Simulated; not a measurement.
# An interface of InP on Ge

The task, for Ge: strain InP to the base's plane, then build the interface, and read its line-up and energy.

The COD entry's cell or inner coordinates are ideal or old and differ from later refinements, so a difference from it is no clean test against experiment.

Computed with an electronic-structure code (DFT r2SCAN, scalar-relativistic, plane waves, PAW, unless a step's input says otherwise).

3 further runs of the same task are left out: 3 set aside as unsound or not needed.

## Step 1: The starting structure

The structure is cubic, space group Fd-3m (No. 227). Conventional cell: a = 5.675 Å, b = 5.675 Å, c = 5.675 Å, α = 90.00°, β = 90.00°, γ = 90.00°. Around Ge (site symmetry -43m) lie 4 Ge at 2.46 Å.

Structure file:

```cif
data_structure
_symmetry_space_group_name_H-M 'P 1'
_symmetry_Int_Tables_number 1
_cell_length_a 4.0128
_cell_length_b 4.0128
_cell_length_c 4.0128
_cell_angle_alpha 60.000
_cell_angle_beta 60.000
_cell_angle_gamma 60.000
_cell_volume 45.69
loop_
_atom_site_label
_atom_site_type_symbol
_atom_site_fract_x
_atom_site_fract_y
_atom_site_fract_z
_atom_site_occupancy
Ge1 Ge 0.50000 0.50000 0.50000 1
Ge2 Ge 0.75000 0.75000 0.75000 1
```

It is the result of an earlier relaxation at this level (volume 22.85 Å³/atom; gap on the mesh: 0.35 eV).

## Step 2: The film's bulk: InP

Relaxed beforehand at this level: -3185.8690 eV/atom, gap on the mesh 1.03 eV.

```xyz
2
Lattice="0.0000 -2.9536 -2.9536 2.9536 0.0000 -2.9536 2.9536 -2.9536 0.0000" Properties=species:S:1:pos:R:3 pbc="T T T"
P     2.9536   -2.9536   -2.9536
In    4.4304   -4.4304   -4.4304
```


## Step 3: InP strained to the base's plane

The (111) plane of InP is fitted to the (111) plane of Ge, a strain of -3.9 % along x and -3.9 % along y; the third vector and the atoms relax.

File input.yaml:

```yaml
crystal:
  lattice:
    - [4.0128347833, 0.0, 0.0]
    - [-2.0064173916, 3.4752168635, 0.0]
    - [2.0064173916, 1.1584056212, 3.5785696339]
  atoms:
    - { symbol: P, position: [0.0, 0.5, 0.5] }
    - { symbol: In, position: [0.5, 0.25, 0.25] }
basis:
  ecutwfc: 500
kpoints:
  mp_grid: { grid: [9, 9, 10] }
hamiltonian:
  xc: r2scan
scf:
  occupations: { method: gaussian, width: 0.02 }
output:
  forces: true
  stress: true
  eigenvalues: true
relax:
  adjacent_minimum: "off"
  f_tol: 0.01
  max_steps: 50
  cell: { fix: [a, b, gamma], stress_tol: 0.1 }
```

The run is started by

```
$ dft run input.yaml --threads 2 --pin off --max-ram 5120MiB --backend cpu --events-out ev --progress --plain --runs-dir out
```

Standard output:

```text
Warning: crystal.symmetry: narrowed to the stabiliser of the k-point mesh — unitary ops 6 → 2; excluded 4 operations that carry a point of the 9×9×10 mesh (shift [0, 0, 0]) off the mesh (the run samples exactly the mesh kpoints.mp_grid names, as under crystal.symmetry.detect: false, and its converged state has the mesh's symmetry, not the crystal's; ε∞, the Born charges and the force constants of a linear response (`dielectric:` by the response, `phonons.method: dfpt`) are averaged over those of the crystal's operations that the state keeps within a tolerance, where `mesh_tensors`, `unaveraged_element` or `gamma_mean_max_change_ev_ang2` stands beside them; a row that `dielectric.field_direction` solves alone is averaged likewise, with nothing beside; a Γ-centred mesh of equal divisions is mapped onto itself by every operation and keeps the whole group, as does a half-shifted one under kpoints.further_shifts: images)
Warning: RAYON_NUM_THREADS=2 ignored (pool sized by the plan → 2); use --threads N
Engine: dft, x86_64-unknown-linux-gnu
Pseudopotentials: kind: paw
Pseudopotential: P, paw, valence charge 5, recommended cutoff 500 eV (meta_gga), P.paw
Pseudopotential: In, paw, valence charge 13, recommended cutoff 500 eV (meta_gga), In.paw
Functional definition: r2SCAN
  parameter k0 = 0.174
  parameter k1 = 0.065
  parameter a1 = 4.9479
  exchange = r2scan_x(k0 = k0, k1 = k1, a1 = a1)
  correlation = r2scan_c
Crystal: 2 atoms, lattice volume = 49.905 Å³
Basis set: ecut = 500 eV, 1297 PW (Γ), exchange–correlation on 120×120×128 points (64 copies of the dense FFT grid, shifted against one another)
Bands: 13, of which v1, the nominal top of the filled ones, is band 9 counted from 1 (8 counted from 0)
Symmetry: 2 space group operations
k-points: 230 of 810 (time reversal used)
Non-local potential: P, projectors of the file, l = 0: 2, l = 1: 2, l = 2: 2
Non-local potential: In, projectors of the file, l = 0: 2, l = 1: 2, l = 2: 2, l = 3: 2
PAW form: soft (Blöchl's): semilocal exchange-correlation on the pseudo side does not see the compensation charge
PAW frozen core: P, regenerated for the run's functional (the file was generated under x = pbe(κ = 0.804, μ = 0.2195149727645171), c = pbe(β = 0.06672455060314922))
PAW frozen core: In, regenerated for the run's functional (the file was generated under x = pbe(κ = 0.804, μ = 0.2195149727645171), c = pbe(β = 0.06672455060314922))
PAW one-centre angular grid: P, 302 points (default); XC on 160 Gauss nodes
PAW one-centre angular grid: In, 590 points (default); XC on 289 of its mesh's 2783 points in the sphere
Initial density: superposition of atomic densities (neutral atoms: chi_scale 0, normalization atom), corrected by the library's trained network
Initial wavefunctions: pseudopotential atomic-orbital guess
Functional: x = r2scan, c = r2scan; τ floored in thin density (d = 2e-4 eV/Å³)
SCF iter   1: F=—  HF=-6371.603505 eV  |F-HF|=—  |Δ(HF+E_count)|=         —  Δρ=6.85e-3  dr2=1.69e-2  dr2_τ=1.21e-2  ethr=1.77e-3  ⟨swp⟩=6.2  Hψ=20812  notcnv=0
preconditioner: auto → none  [insulator: Δε(μ)=0.851 eV  Ē_g=15.602 eV  σ=0.020 eV  W_gap=1.00  n_scr=14 (ndim 8)  ℏωp=22.3 eV  f_vac=0.018  D(μ)=0.00/eV (n_scr^D=0)  ε∞_Penn≈3.0]
SCF iter   2: F=—  HF=-6371.612525 eV  |F-HF|=—  |Δ(HF+E_count)|=   9.02e-3  Δρ=1.87e-3  dr2=1.91e-3  dr2_τ=1.06e-4  ethr=9.40e-5  ⟨swp⟩=3.0  Hψ=8696  notcnv=0
SCF iter   3: F=—  HF=-6371.612560 eV  |F-HF|=—  |Δ(HF+E_count)|=   3.48e-5  Δρ=1.10e-3  dr2=3.48e-4  dr2_τ=1.09e-5  ethr=1.06e-5  ⟨swp⟩=3.0  Hψ=5973  notcnv=0
SCF iter   4: F=—  HF=-6371.612654 eV  |F-HF|=—  |Δ(HF+E_count)|=   9.45e-5  Δρ=5.22e-4  dr2=8.58e-5  dr2_τ=1.72e-6  ethr=1.94e-6  ⟨swp⟩=1.9  Hψ=3490  notcnv=0
SCF iter   5: F=—  HF=-6371.612663 eV  |F-HF|=—  |Δ(HF+E_count)|=   8.16e-6  Δρ=1.12e-4  dr2=3.67e-6  dr2_τ=8.18e-8  ethr=4.77e-7  ⟨swp⟩=2.3  Hψ=5070  notcnv=0
SCF iter   6: F=-6371.612663 eV  HF=-6371.612663 eV  |F-HF|=1.37e-8  |Δ(HF+E_count)|=   7.62e-7  Δρ=1.67e-5  dr2=9.51e-8  dr2_τ=3.55e-9  ethr=5.56e-10  ⟨swp⟩=5.7  Hψ=18094  notcnv=0
SCF 1 converged in 6 iterations: F = -6371.612663 eV  dr2 = 9.51e-8
relax step   1: F+E_penalty+E_count = -6371.61266336 eV  Δ(F+E_penalty+E_count) = +0.000e0 eV  max|allowed force component| = 6.786e-1 eV/Å  Δτ_max = 0.0000 Å  P = +3.234 GPa  Ω = 49.905 Å³  fix = [a, b, gamma]  reactions: a +8.697, b +5.798 GPa; gamma -1.674 GPa/rad  (6 SCF iters, dr2 threshold 1.00e-7 eV, accepted)
Crystal: 2 atoms, lattice volume = 48.073 Å³
Basis set: ecut = 500 eV, 1267 PW (Γ), exchange–correlation on 120×120×128 points (64 copies of the dense FFT grid, shifted against one another)
Initial density: handed on by an earlier stage of this run
Initial wavefunctions: those handed on with the density
iter 1 solved again at ethr=5.63e-5 eV; its pass at ethr=3.10e-3 eV (dr2=1.01e-2 eV) is discarded
SCF iter   1: F=—  HF=-6371.591698 eV  |F-HF|=—  |Δ(HF+E_count)|=         —  Δρ=4.76e-3  dr2=1.07e-2  dr2_τ=6.21e-2  ethr=5.63e-5  ⟨swp⟩=2.0  Hψ=24739  notcnv=0
preconditioner: auto → none  [insulator: Δε(μ)=1.090 eV  Ē_g=15.673 eV  σ=0.020 eV  W_gap=1.00  n_scr=14 (ndim 8)  ℏωp=22.7 eV  f_vac=0.003  D(μ)=0.00/eV (n_scr^D=0)  ε∞_Penn≈3.1]
SCF iter   2: F=—  HF=-6371.655988 eV  |F-HF|=—  |Δ(HF+E_count)|=   6.43e-2  Δρ=1.86e-3  dr2=1.63e-3  dr2_τ=2.14e-4  ethr=5.63e-5  ⟨swp⟩=3.3  Hψ=6968  notcnv=0
SCF iter   3: F=—  HF=-6371.656104 eV  |F-HF|=—  |Δ(HF+E_count)|=   1.16e-4  Δρ=9.08e-4  dr2=2.11e-4  dr2_τ=1.16e-5  ethr=9.03e-6  ⟨swp⟩=3.0  Hψ=5977  notcnv=0
SCF iter   4: F=—  HF=-6371.656230 eV  |F-HF|=—  |Δ(HF+E_count)|=   1.26e-4  Δρ=2.08e-4  dr2=1.55e-5  dr2_τ=7.42e-7  ethr=1.17e-6  ⟨swp⟩=2.8  Hψ=5116  notcnv=0
SCF iter   5: F=—  HF=-6371.656233 eV  |F-HF|=—  |Δ(HF+E_count)|=   3.23e-6  Δρ=4.68e-5  dr2=1.28e-6  dr2_τ=4.06e-8  ethr=8.59e-8  ⟨swp⟩=2.3  Hψ=5303  notcnv=0
SCF iter   6: F=-6371.656233 eV  HF=-6371.656233 eV  |F-HF|=1.27e-8  |Δ(HF+E_count)|=   2.35e-7  Δρ=1.34e-5  dr2=4.53e-8  dr2_τ=2.91e-9  ethr=1.11e-9  ⟨swp⟩=8.0  Hψ=16591  notcnv=0
SCF 2 converged in 6 iterations: F = -6371.656233 eV  dr2 = 4.53e-8
relax step   2: F+E_penalty+E_count = -6371.65623298 eV  Δ(F+E_penalty+E_count) = -4.357e-2 eV  max|allowed force component| = 2.018e-1 eV/Å  Δτ_max = 0.0445 Å  P = +5.371 GPa  Ω = 48.073 Å³  energy of the carried Pulay correction = +1.825e-4 eV  fix = [a, b, gamma]  reactions: a +7.965, b +5.310 GPa; gamma -1.533 GPa/rad  (6 SCF iters, dr2 threshold 2.00e-7 eV, accepted)
Crystal: 2 atoms, lattice volume = 48.949 Å³
iter 1 solved again at ethr=5.60e-6 eV; its pass at ethr=3.10e-3 eV (dr2=1.01e-3 eV) is discarded
SCF iter   1: F=—  HF=-6371.654119 eV  |F-HF|=—  |Δ(HF+E_count)|=         —  Δρ=1.19e-3  dr2=1.05e-3  dr2_τ=3.72e-3  ethr=5.60e-6  ⟨swp⟩=2.3  Hψ=24956  notcnv=0
preconditioner: auto → none  [insulator: Δε(μ)=0.996 eV  Ē_g=15.574 eV  σ=0.020 eV  W_gap=1.00  n_scr=14 (ndim 8)  ℏωp=22.5 eV  f_vac=0.012  D(μ)=0.00/eV (n_scr^D=0)  ε∞_Penn≈3.1]
SCF iter   2: F=—  HF=-6371.661788 eV  |F-HF|=—  |Δ(HF+E_count)|=   7.67e-3  Δρ=6.31e-4  dr2=2.23e-4  dr2_τ=1.19e-5  ethr=5.60e-6  ⟨swp⟩=2.9  Hψ=6422  notcnv=0
SCF iter   3: F=—  HF=-6371.661770 eV  |F-HF|=—  |Δ(HF+E_count)|=   1.83e-5  Δρ=2.39e-4  dr2=1.63e-5  dr2_τ=1.15e-6  ethr=1.24e-6  ⟨swp⟩=2.2  Hψ=3952  notcnv=0
SCF iter   4: F=—  HF=-6371.661778 eV  |F-HF|=—  |Δ(HF+E_count)|=   8.45e-6  Δρ=8.81e-5  dr2=2.34e-6  dr2_τ=8.71e-8  ethr=9.05e-8  ⟨swp⟩=3.0  Hψ=5495  notcnv=0
SCF iter   5: F=-6371.661780 eV  HF=-6371.661780 eV  |F-HF|=7.36e-8  |Δ(HF+E_count)|=   1.79e-6  Δρ=2.05e-5  dr2=1.95e-7  dr2_τ=5.24e-9  ethr=1.11e-9  ⟨swp⟩=5.0  Hψ=16875  notcnv=0
SCF 3 converged in 5 iterations: F = -6371.661780 eV  dr2 = 1.95e-7
relax step   3: F+E_penalty+E_count = -6371.66177976 eV  Δ(F+E_penalty+E_count) = -5.547e-3 eV  max|allowed force component| = 4.391e-2 eV/Å  Δτ_max = 0.0046 Å  P = +3.847 GPa  Ω = 48.949 Å³  energy of the carried Pulay correction = +9.439e-5 eV  fix = [a, b, gamma]  reactions: a +7.453, b +4.969 GPa; gamma -1.434 GPa/rad  (5 SCF iters, dr2 threshold 2.00e-7 eV, accepted)
Crystal: 2 atoms, lattice volume = 48.706 Å³
iter 1 solved again at ethr=2.14e-7 eV; its pass at ethr=3.10e-3 eV (dr2=3.85e-5 eV) is discarded
SCF iter   1: F=—  HF=-6371.661929 eV  |F-HF|=—  |Δ(HF+E_count)|=         —  Δρ=2.78e-4  dr2=5.82e-5  dr2_τ=2.29e-4  ethr=2.14e-7  ⟨swp⟩=3.6  Hψ=24373  notcnv=0
preconditioner: auto → none  [insulator: Δε(μ)=1.019 eV  Ē_g=15.600 eV  σ=0.020 eV  W_gap=1.00  n_scr=14 (ndim 8)  ℏωp=22.6 eV  f_vac=0.008  D(μ)=0.00/eV (n_scr^D=0)  ε∞_Penn≈3.1]
SCF iter   2: F=—  HF=-6371.662473 eV  |F-HF|=—  |Δ(HF+E_count)|=   5.44e-4  Δρ=1.60e-4  dr2=1.42e-5  dr2_τ=3.83e-7  ethr=2.14e-7  ⟨swp⟩=2.0  Hψ=5884  notcnv=0
SCF iter   3: F=—  HF=-6371.662473 eV  |F-HF|=—  |Δ(HF+E_count)|=   3.38e-7  Δρ=5.69e-5  dr2=1.68e-6  dr2_τ=1.07e-7  ethr=7.89e-8  ⟨swp⟩=2.0  Hψ=3922  notcnv=0
SCF iter   4: F=-6371.662473 eV  HF=-6371.662473 eV  |F-HF|=7.46e-8  |Δ(HF+E_count)|=   1.44e-7  Δρ=2.08e-5  dr2=1.24e-7  dr2_τ=5.66e-9  ethr=1.11e-9  ⟨swp⟩=4.8  Hψ=17270  notcnv=0
SCF 4 converged in 4 iterations: F = -6371.662473 eV  dr2 = 1.24e-7
relax step   4: F+E_penalty+E_count = -6371.66247282 eV  Δ(F+E_penalty+E_count) = -6.931e-4 eV  max|allowed force component| = 3.354e-3 eV/Å  Δτ_max = 0.0001 Å  P = +4.255 GPa  Ω = 48.706 Å³  energy of the carried Pulay correction = +1.186e-4 eV  fix = [a, b, gamma]  reactions: a +7.650, b +5.100 GPa; gamma -1.472 GPa/rad  (4 SCF iters, dr2 threshold 2.00e-7 eV, accepted)
Initial wavefunctions: pseudopotential atomic-orbital guess (no wavefunctions were taken with the density)
iter 1 solved again at ethr=1.08e-6 eV; its pass at ethr=3.10e-3 eV (dr2=1.94e-4 eV) is discarded
SCF iter   1: F=—  HF=-6371.662369 eV  |F-HF|=—  |Δ(HF+E_count)|=         —  Δρ=2.52e-5  dr2=1.34e-7  dr2_τ=1.26e-7  ethr=1.08e-6  ⟨swp⟩=3.0  Hψ=28643  notcnv=0
eigensolver tolerance schedule: the retry pair's looser diagonalisation over-reported the residual by 1445.56 of it (diagonalisation noise at 1.01 of the residual, at the tolerance the schedule requests for it); recorded, not acted on — ethr = c·dr2/N_el stays at c = 1.0e-1
preconditioner: auto → none  [insulator: Δε(μ)=1.026 eV  Ē_g=15.599 eV  σ=0.020 eV  W_gap=1.00  n_scr=14 (ndim 8)  ℏωp=22.6 eV  f_vac=0.009  D(μ)=0.00/eV (n_scr^D=0)  ε∞_Penn≈3.1]
SCF iter   2: F=—  HF=-6371.662369 eV  |F-HF|=—  |Δ(HF+E_count)|=   5.54e-7  Δρ=1.42e-5  dr2=3.64e-8  dr2_τ=5.23e-9  ethr=7.43e-10  ⟨swp⟩=2.8  Hψ=5630  notcnv=0
SCF iter   3: F=—  HF=-6371.662369 eV  |F-HF|=—  |Δ(HF+E_count)|=   6.89e-8  Δρ=4.53e-6  dr2=9.82e-9  dr2_τ=4.09e-10  ethr=2.02e-10  ⟨swp⟩=2.0  Hψ=5101  notcnv=0
SCF iter   4: F=—  HF=-6371.662369 eV  |F-HF|=—  |Δ(HF+E_count)|=  1.36e-10  Δρ=9.70e-7  dr2=2.45e-10  dr2_τ=2.57e-11  ethr=5.46e-11  ⟨swp⟩=2.0  Hψ=4989  notcnv=0
SCF iter   5: F=-6371.662369 eV  HF=-6371.662369 eV  |F-HF|=2.73e-11  |Δ(HF+E_count)|=  7.91e-11  Δρ=2.25e-7  dr2=3.72e-11  dr2_τ=9.87e-13  ethr=1.00e-12  ⟨swp⟩=5.9  Hψ=13853  notcnv=0
SCF 5 converged in 5 iterations: F = -6371.662369 eV  dr2 = 3.72e-11
relax step   5: F+E_penalty+E_count = -6371.66236943 eV  Δ(F+E_penalty+E_count) = +1.034e-4 eV  max|allowed force component| = 3.537e-3 eV/Å  Δτ_max = 0.0000 Å  P = +4.253 GPa  Ω = 48.706 Å³  fix = [a, b, gamma]  reactions: a +7.649, b +5.099 GPa; gamma -1.472 GPa/rad  stress off target by 9.24e-3 GPa on what of the cell is left free  SCF on the basis re-selected at this cell (its energy is not comparable with the rows above)  (5 SCF iters)
basis re-selected at this cell: Δ(F+E_penalty+E_count) = +1.034e-4 eV, ΔP = -0.002 GPa vs the last step (what re-selecting the basis moved, of the pressure what is left beyond the Pulay correction that the steps carried, after the strain that the cell walked since its last selection, with what the two solves' SCF thresholds leave and, on support functions, any second-order correction that the steps lacked; it is no measure of the basis error at this ecutwfc). This SCF's stress stands 9.24e-3 GPa from its target on what of the cell is left free (relax.cell.stress_tol is 1.00e-1 GPa) and its largest allowed force component is 3.54e-3 eV/Å (relax.f_tol is 1.00e-2 eV/Å): within both
SCF converged after 5 iterations
Free energy (F): -6371.662369 eV
Harris-Foulkes:  -6371.662369 eV  (|F-HF|=2.73e-11)
Internal energy: -6371.662369 eV  (E = F + TS)
E sigma→0 (E₀):  -6371.662369 eV
Fermi energy:    7.936164 eV
--- Per-component energies (eV) ---
  E_band       = -55.375178
  E_kinetic    = 314.508781
  E_local      = -1379.331535  (includes V_loc(G=0)·N_el)
  E_nonlocal   = 401.741496
  E_hartree    = 545.971750
  E_xc         = -259.605191
  E_vxc        = -172.071088  (∫ρ·V_xc dr)
  E_paw        = -4761.404351  (= ΣΔE_a)
  E_vpaw       = -322.409756  (= ΣTr[D̂ρ^β])
  E_aug_tail   = 0.000008  (compensation charges beyond the density's cutoff)
  E_vtau       = 10.243413  (kinetic-family band-sum trace: ∫τ·v_τ [+ j·A + Jᵃ·Aᵃ] dr)
  E_ewald      = -1234.418032
  E_core_change = 0.874704  (= ΣΔE_core)
  E_smearing   = -0.000000  (= −TS)
  E_closure    = 0.000000  (closes the sum)
  Σ components = -6371.662369   (vs F -6371.662369, Δ=0.00e0)
--- Forces (eV/Å), atoms counted from 1 ---
  atom   1  P      0.00000591     0.00000341     0.00353670
  atom   2  In    -0.00000386    -0.00000223    -0.00353712
  max |Σ_I F_I| component: 2.05e-6 eV/Å
--- Stress (GPa, compression-positive) ---
        6.374136      -0.000071      -0.000057
       -0.000071       6.374218      -0.000033
       -0.000057      -0.000033       0.009238
  P = ⅓ Tr σ = 4.2525 GPa (42.525 kbar)
--- Band table (eV; the first three rows and the last of 230) ---
  k-point 0: bands = ["-7.5322", "-7.5322", "-7.5289", "-7.3466", "-7.3466", "-4.9806", "6.8898", "7.4231", "7.4231", "8.4490", "11.3788", "11.9403", "11.9404"]
  k-point 1: bands = ["-7.5408", "-7.5277", "-7.5277", "-7.3464", "-7.3464", "-4.8667", "5.7464", "7.3067", "7.3067", "9.3633", "11.4551", "12.1202", "12.1203"]
  k-point 2: bands = ["-7.5705", "-7.5164", "-7.5164", "-7.3451", "-7.3451", "-4.5409", "4.1064", "7.0369", "7.0369", "9.9840", "12.1634", "12.4953", "12.4953"]
  k-point 229: bands = ["-7.6959", "-7.4811", "-7.4713", "-7.3367", "-7.3270", "-2.9022", "1.3174", "5.6396", "5.8190", "9.5220", "11.9053", "12.6783", "15.1556"]
--- Relaxed structure (4 steps of the walk, 4 accepted, 1 SCFs on fresh bases) ---
  F+E_penalty+E_count = -6371.66236943 eV   max|allowed force component| = 3.537e-3 eV/Å   (the final SCF, on the basis selected at the relaxed cell)
  cell:  # Å, volume = 48.7060 Å³
    - [4.012834783217805, -6.711583141552786e-11, -2.3058052822523023e-5]
    - [-2.0064173916170267, 3.4752168635282445, -3.487444029409388e-11]
    - [2.0063968288079703, 1.1583937492292968, 3.492587116813863]
  atoms:
    - { symbol: P, position: [-0.0074487982441759915, 0.49627560087791206, 0.5111774087217378] }
    - { symbol: In, position: [0.507448798244176, 0.253724399122088, 0.23882259127826225] }
```

Run time: 3.2 min. Hardware: 2 threads of Intel Xeon at 2.50GHz (Skylake/Cascade Lake), shared host; peak memory 0.72 GiB.

The steps of the relaxation:

```csv
step,E - E(step 1) (eV/cell),largest force component (eV/Å),pressure (GPa),volume (Å³)
1,0.0000,0.6786,3.23,49.90
2,-0.0436,0.2018,5.37,48.07
3,-0.0491,0.0439,3.85,48.95
4,-0.0498,0.0034,4.25,48.71
5,-0.0497,0.0035,4.25,48.71
```

Step 1 is the start. Step 5 repeats the geometry before it on a plane-wave basis chosen anew for that cell, so its energy need not be comparable with the rows above.

Lengths and angles in the start's conventional setting:

|  | before | after | change |
| --- | --- | --- | --- |
| a (Å) | 4.013 | 4.013 | 0.0 % |
| b (Å) | 4.013 | 4.013 | 0.0 % |
| c (Å) | 10.736 | 10.478 | -2.4 % |
| volume (Å³/atom) | 24.95 | 24.35 | -2.4 % |
| shortest distance (Å) | 2.484 | 2.504 | +0.8 % |
| space group (0.01 Å) | R3m | R3m | same |

The pressure that remains comes from the held plane.

## Step 4: Band edges of the strained film

File input.yaml:

```yaml
crystal:
  lattice:
    - [4.0128347832, -1.0e-10, -2.30581e-05]
    - [-2.0064173916, 3.4752168635, 0.0]
    - [2.0063968288, 1.1583937492, 3.4925871168]
  atoms:
    - { symbol: P, position: [-0.0074487982, 0.4962756009, 0.5111774087] }
    - { symbol: In, position: [0.5074487982, 0.2537243991, 0.2388225913] }
basis:
  ecutwfc: 500
kpoints:
  mp_grid: { grid: [9, 9, 10] }
  band_path: { path: [VBM, CBM], npoints: 2 }
hamiltonian:
  xc: r2scan
scf:
  occupations: { method: gaussian, width: 0.02 }
output:
  forces: true
  stress: true
  eigenvalues: true
```

The run is started by

```
$ dft run input.yaml --threads 2 --pin off --max-ram 5120MiB --backend cpu --events-out ev --progress --plain --runs-dir out
```

Standard output, cut to the lines that bear on the results:

```text
[...]
SCF converged after 6 iterations
Free energy (F): -6371.662369 eV
[...]
E sigma→0 (E₀):  -6371.662369 eV
Fermi energy:    7.936143 eV
[...]
--- Forces (eV/Å), atoms counted from 1 ---
  atom   1  P      0.00000632     0.00000365     0.00353305
  atom   2  In    -0.00000466    -0.00000269    -0.00352032
[...]
--- Stress (GPa, compression-positive) ---
        6.374099      -0.000071      -0.000056
       -0.000071       6.374182      -0.000033
       -0.000057      -0.000033       0.009098
  P = ⅓ Tr σ = 4.2525 GPa (42.525 kbar)
--- Band table (eV; the first three rows and the last of 230) ---
  k-point 0: bands = ["-7.5323", "-7.5323", "-7.5290", "-7.3467", "-7.3467", "-4.9806", "6.8898", "7.4231", "7.4231", "8.4489", "11.3788", "11.9403", "11.9404"]
[...]
```

Wall time 57 s (2 threads of Intel Xeon at 2.50GHz (Skylake/Cascade Lake), shared host); peak memory 0.65 GiB.

## Step 5: Building the stack

6 atoms of InP (111) lie on 6 atoms of Ge (111), repeated as a superlattice. The planes that meet are Ge and In at one interface, Ge and P at the other. The film continues the base's lattice.

The stack as built. Its planes from the bottom up:

```csv
plane,atoms per cell,height over the lowest (Å)
1,Ge,0.00
2,Ge,0.82
3,Ge,3.28
4,Ge,4.10
5,Ge,6.55
6,Ge,7.37
7,In,9.87
8,P,10.82
9,In,13.36
10,P,14.32
11,In,16.86
12,P,17.81
```

[end of part 1 of 2]
